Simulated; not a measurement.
# LiSe− (singlet): one geometry, many settings, part 2 of 2

Gaussian basis; the settings change from run to run. Earlier steps stand in the parts before.

### 6 CCSDT(Q) on UHF/def2-SVP

The input, in.yaml:

```yaml
crystal:
  periodic: [false, false, false]
  atoms:
    - {symbol: Se, position_ang: [0.000000, 0.000000, 0.000000]}
    - {symbol: Li, position_ang: [0.000000, 0.000000, 2.179600]}
basis:
  gaussian: {orbitals: def2-SVP}
total_charge: -1
magnetization: {spin_polarized: true, initial_magnetization: 0}
correlation: {method: ccsdt_q, electrons: outside_noble_gas}
```

Started as:

```sh
$ dft run in.yaml --threads 1 --pin off --events-out ev --progress --plain --max-ram 2393MiB
```

The log of the run:

```text
Functional definition: HF
  name "HF"
  cite "Fock, Z. Phys. 61, 126 (1930) doi:10.1007/BF01340294"
  parent pbe
  exchange = exact_x
  correlation = 0
679 factors; integrals over basis functions are off by at most 1.8e-7 eV
mean field evaluation 1: about -65497.5474 eV, gradient 6.0e0 eV
mean field evaluation 2: about -65497.5717 eV, gradient 6.0e0 eV
mean field evaluation 4: about -65497.9185 eV, gradient 8.6e-1 eV
mean field evaluation 8: about -65497.9330 eV, gradient 5.6e-2 eV
mean field evaluation 16: about -65497.5474 eV, gradient 6.0e0 eV
mean field evaluation 32: about -65498.4642 eV, gradient 4.8e-3 eV
mean field evaluation 64: about -65497.5522 eV, gradient 7.3e0 eV
mean field evaluation 96: about -65497.8901 eV, gradient 1.4e0 eV
mean field evaluation 128: about -65498.3598 eV, gradient 9.9e-1 eV
mean field evaluation 160: about -65497.6984 eV, gradient 9.8e0 eV
mean field evaluation 192: about -65494.6223 eV, gradient 6.7e0 eV
mean field evaluation 224: about -65498.4642 eV, gradient 2.6e-2 eV
mean field evaluation 256: about -65497.9322 eV, gradient 5.3e-2 eV
mean field evaluation 288: about -65498.4640 eV, gradient 8.9e-2 eV
mean field evaluation 320: about -65497.9938 eV, gradient 1.2e-1 eV
mean field evaluation 352: about -65496.9530 eV, gradient 5.2e0 eV
mean field evaluation 384: about -65495.7786 eV, gradient 3.6e-2 eV
mean field evaluation 416: about -65494.4836 eV, gradient 1.1e0 eV
mean field evaluation 448: about -65495.3675 eV, gradient 4.4e0 eV
mean field evaluation 480: about -65495.2219 eV, gradient 7.3e-4 eV
mean field evaluation 512: about -65494.7920 eV, gradient 7.1e-4 eV
mean field evaluation 544: about -65498.4641 eV, gradient 4.3e-2 eV
mean field evaluation 576: about -65495.7785 eV, gradient 4.8e-2 eV
mean field evaluation 608: about -65494.7920 eV, gradient 1.1e-3 eV
mean field evaluation 640: about -65495.0320 eV, gradient 1.2e0 eV
mean field evaluation 672: about -65494.1056 eV, gradient 5.6e-2 eV
mean field evaluation 704: about -65494.1055 eV, gradient 3.4e-3 eV
mean field evaluation 736: about -65497.9323 eV, gradient 5.3e-2 eV
mean field evaluation 768: about -65498.4640 eV, gradient 9.6e-2 eV
mean field evaluation 800: about -65494.0940 eV, gradient 1.1e-1 eV
mean field evaluation 832: about -65497.9969 eV, gradient 3.0e-4 eV
mean field evaluation 864: about -65495.8058 eV, gradient 1.0e0 eV
mean field evaluation 896: about -65495.4038 eV, gradient 1.4e0 eV
mean field evaluation 928: about -65494.5398 eV, gradient 5.8e-4 eV
mean field evaluation 960: about -65497.9333 eV, gradient 2.2e-6 eV
mean field -65498.46423140 eV, -2407.0241640505 hartree, gradient 2.6e-6 eV, S^2 1.008030; 15 other end points of the search recorded, 0 dependent functions left out
determinant -65498.46423140 eV, -2407.0241640505 hartree, with singles and doubles -65501.54266057 eV, -2407.1372942357 hartree
determinant -65497.99691893 eV, -2407.0069906339 hartree, with singles and doubles -65501.57059750 eV, -2407.1383208990 hartree
determinant -65497.93331946 eV, -2407.0046533966 hartree, with singles and doubles -65501.72215277 eV, -2407.1438904524 hartree
determinant -65495.77857094 eV, -2406.9254678487 hartree, with singles and doubles -65498.85513195 eV, -2407.0385293805 hartree
determinant -65495.22193222 eV, -2406.9050117530 hartree, with singles and doubles -65498.30037555 eV, -2407.0181424591 hartree
determinant -65495.07806470 eV, -2406.8997247194 hartree, with singles and doubles -65498.24335726 eV, -2407.0160470756 hartree
determinant -65498.46423140 eV, -2407.0241640505 hartree, with singles and doubles -65501.54731542 eV, -2407.1374652982 hartree
determinant -65497.99691893 eV, -2407.0069906339 hartree, with singles and doubles -65501.70456174 eV, -2407.1432439941 hartree
determinant -65497.93331946 eV, -2407.0046533966 hartree, with singles and doubles -65501.73151634 eV, -2407.1442345571 hartree
15 core orbitals not correlated: weight in the atoms' cores, before any rotation towards them, 1.000 or more for the frozen orbitals, at most 0.000 for the correlated occupied ones
reference -65497.93331946 eV, -2407.0046533966 hartree; 4, 4 occupied and 22, 22 virtual orbitals, 679 factors
second order -3.48477086 eV of doubles, -0.00000000 eV of singles
cycle   1  -3.66801249 eV  change   -1.8e-1 eV  update   9.2e-2
cycle   2  -3.80326775 eV  change   -1.4e-1 eV  update   6.1e-2
cycle   3  -3.96610341 eV  change   -1.6e-1 eV  update   3.8e-2
cycle   4  -3.98053807 eV  change   -1.4e-2 eV  update   2.3e-2
cycle   5  -3.95979528 eV  change    2.1e-2 eV  update   1.9e-2
cycle   6  -3.97307235 eV  change   -1.3e-2 eV  update   1.2e-2
cycle   7  -3.98200107 eV  change   -8.9e-3 eV  update   6.4e-3
cycle   8  -3.98334087 eV  change   -1.3e-3 eV  update   3.8e-3
cycle   9  -3.98477429 eV  change   -1.4e-3 eV  update   1.1e-3
cycle  10  -3.98431996 eV  change    4.5e-4 eV  update   5.0e-4
cycle  11  -3.98401835 eV  change    3.0e-4 eV  update   2.6e-4
cycle  12  -3.98420934 eV  change   -1.9e-4 eV  update   8.5e-5
cycle  13  -3.98422430 eV  change   -1.5e-5 eV  update   5.8e-5
cycle  14  -3.98422165 eV  change    2.7e-6 eV  update   1.5e-5
cycle  15  -3.98423144 eV  change   -9.8e-6 eV  update   7.6e-6
cycle  16  -3.98423368 eV  change   -2.2e-6 eV  update   4.2e-6
cycle  17  -3.98423313 eV  change    5.6e-7 eV  update   1.7e-6
cycle  18  -3.98423329 eV  change   -1.6e-7 eV  update   6.9e-7
perturbative correction -0.03080125 eV, -0.0011319252 hartree
Total energy: -65501.94835401 eV, -2407.1522031946 hartree
```

Wall time 24 s (1 thread of Intel Xeon at 2.80GHz, shared host).

From the report: ⟨S²⟩ of the determinant 0.000 (pure singlet: 0.00); correlation -4.0150 eV; T1 0.056; largest double amplitude 0.08.

### 7 BCCD/x2c-TZVPPall

The input, in.yaml:

```yaml
crystal:
  periodic: [false, false, false]
  atoms:
    - {symbol: Se, position_ang: [0.000000, 0.000000, 0.000000]}
    - {symbol: Li, position_ang: [0.000000, 0.000000, 2.179600]}
basis:
  gaussian: {orbitals: x2c-TZVPPall}
total_charge: -1
magnetization: {spin_polarized: false}
hamiltonian: {xc: {name: PBE}}
correlation: {method: bccd, electrons: outside_noble_gas, diis_vectors: 12}
output: {forces: true}
```

The command is unchanged.

The log of the run:

```text
Functional definition: PBE
  name "PBE"
  cite "Perdew, Burke & Ernzerhof, Phys. Rev. Lett. 77, 3865 (1996) doi:10.1103/PhysRevLett.77.3865"
  parent pbe
  parameter kappa = 0.804
  parameter beta = 0.06672455060314922
  exchange = pbe_x(kappa = kappa, mu = beta*pi^2/3)
  correlation = pbe_c(beta = beta)
467 factors; integrals over basis functions are off by at most 1.5e-3 eV
mean field evaluation 1: about -66315.3708 eV, gradient 3.3e1 eV
mean field evaluation 2: about -66315.3666 eV, gradient 3.3e1 eV
mean field evaluation 4: about -66316.7298 eV, gradient 7.6e0 eV
mean field evaluation 8: about -66316.9674 eV, gradient 2.2e-1 eV
mean field evaluation 16: about -66316.9674 eV, gradient 3.4e-5 eV
mean field evaluation 32: about -66310.5978 eV, gradient 4.6e0 eV
mean field evaluation 64: about -66316.9524 eV, gradient 8.1e-1 eV
mean field -66316.96743264 eV, -2437.1036018943 hartree, gradient 2.7e-6 eV, S^2 0.000000; 4 other end points of the search recorded, 0 dependent functions left out
15 core orbitals not correlated: weight in the atoms' cores, before any rotation towards them, 1.000 or more for the frozen orbitals, at most 0.000 for the correlated occupied ones
reference -66274.80074667 eV, -2435.5540047666 hartree; 4, 4 occupied and 48, 48 virtual orbitals, 467 factors
second order -4.97470556 eV of doubles, -0.21162944 eV of singles
cycle   1  -5.12744737 eV  change    4.7e-2 eV  update   1.1e-1
cycle   2  -5.25601189 eV  change   -1.3e-1 eV  update   7.6e-2
cycle   3  -5.31470445 eV  change   -5.9e-2 eV  update   9.3e-3
cycle   4  -5.32190649 eV  change   -7.2e-3 eV  update   4.1e-3
cycle   5  -5.32117841 eV  change    7.3e-4 eV  update   1.9e-3
cycle   6  -5.32119972 eV  change   -2.1e-5 eV  update   1.1e-3
cycle   7  -5.32113415 eV  change    6.6e-5 eV  update   6.4e-4
cycle   8  -5.32116607 eV  change   -3.2e-5 eV  update   3.6e-4
cycle   9  -5.32119276 eV  change   -2.7e-5 eV  update   9.2e-5
cycle  10  -5.32117020 eV  change    2.3e-5 eV  update   2.7e-5
cycle  11  -5.32117270 eV  change   -2.5e-6 eV  update   1.3e-5
cycle  12  -5.32117664 eV  change   -3.9e-6 eV  update   3.5e-6
cycle  13  -5.32117625 eV  change    3.8e-7 eV  update   1.3e-6
cycle  14  -5.32117582 eV  change    4.3e-7 eV  update   4.0e-7
the calculation of the forces begins
Total energy: -66280.12192249 eV, -2435.7495543712 hartree
Relativity: scalar
Atom 0 at     0.000000     0.000000     0.000000 Å, force    -0.000000     0.000000    -0.001078 eV/Å
Atom 1 at     0.000000     0.000000     2.179600 Å, force     0.000000     0.000000     0.001077 eV/Å
Dipole moment:    -0.000000    -0.000000     0.710431 e Å
```

It took 9.5 s on 1 thread of Intel Xeon at 2.80GHz, shared host.

From the report: correlation -5.3212 eV; largest double amplitude 0.04.

### 8 The runs in one table

 † marks a result that the program doubts.

| level | correlated | functions | energy (eV) | time |
| --- | --- | --- | --- | --- |
| MRCISD+Q(relaxed)(10,5)/6-31G † | valence | 38 | -65502.4528 | 2.4 s |
| CCSD on RHF/aug-cc-pVDZ | outside noble gas | 59 | -65510.3313 | 1.5 s |
| CCSD(T)/cc-pVTZ (on r2SCAN orbitals, relativity set) | outside noble gas | 73 | -66110.5244 | 16 s |
| CCSD on RHF/x2c-TZVPPall | valence | 67 | -66284.4877 | 15 s |
| CCSDT(Q) on UHF/def2-SVP | outside noble gas | 41 | -65501.9484 | 24 s |
| BCCD/x2c-TZVPPall (on PBE orbitals) | outside noble gas | 67 | -66280.1219 | 9.5 s |

### 9 What came out

The summary covers parts 1 to 2.

| quantity | value |
| --- | --- |
| runs | 6 |
| quickest | CCSD on RHF/aug-cc-pVDZ, 1.5 s |
| slowest | CCSDT(Q) on UHF/def2-SVP, 24 s |

Total energies in different bases, with other cores or another treatment of relativity can't be set against each other. «valence» and «outside noble gas» are the program's key words; the logs give how many orbitals each freezes, and for Ga to Kr the 3d shell needn't follow the word's plain sense. CCSDT(Q) on UHF/def2-SVP took 16 times as long as CCSD on RHF/aug-cc-pVDZ; the jobs differ in more than the method.
